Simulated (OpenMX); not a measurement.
MoPd:

```
CELL_PARAMETERS angstrom
1.38767 0.80117 4.64477
-1.38767 0.80117 4.64477
0.00000 -1.60234 4.64477
ATOMIC_POSITIONS crystal
Pd 0.50000 0.50000 0.50000
Mo 0.00000 0.00000 0.00000
```

The cell comes from a database or a generator and needn't be the stable form of this composition.

- Program: OpenMX 3.8.5
- Task: single point
- Functional: PBE
- Potentials or basis: OpenMX 2013 PBE set, Pd7.0-s3p2d2, Mo7.0-s3p2d2, grid cutoff 400 Ry
- k mesh: 11 × 11 × 11
- Occupations: fermi-dirac, width 0.05 eV
- Spin: no spin polarisation

On this cell: pressure 5.7 GPa; largest force under 0.003 eV/Å; band gap on the k mesh none (metal or under the smearing width).

The same run follows on a disturbed copy (atoms moved at random, drawn with an rms of 0.05 Å):

```
Pd Mo
1.0
     1.38767    0.80117    4.64477
    -1.38767    0.80117    4.64477
     0.00000   -1.60234    4.64477
Pd Mo
1 1
Direct
  0.47339 0.51925 0.50220
  0.98052 0.03399 0.98878
```

Question: What changes?

Answer: The energy (extrapolated to zero smearing) moves by +3.9 meV/atom; pressure 5.9 GPa; largest force 0.330 eV/Å; band gap on the k mesh none (metal or under the smearing width).

Forces on the atoms (eV/Å):
```
Pd  -0.010  0.060  0.325
Mo   0.016 -0.065 -0.321
```

Caveats: the basis of atomic orbitals isn't converged, which shifts pressures, moduli and gaps.

Time and hardware: of two timed runs behind this (PBE single point; inputs of 2 atoms), the shorter took 98 s of wall time and the longer 1.7 min, on one thread of AMD EPYC 9R45 (Zen 5). Launch command: `openmx MoPd.dat -nt 1 > MoPd.std`. The hosts were shared, so the times are rough.
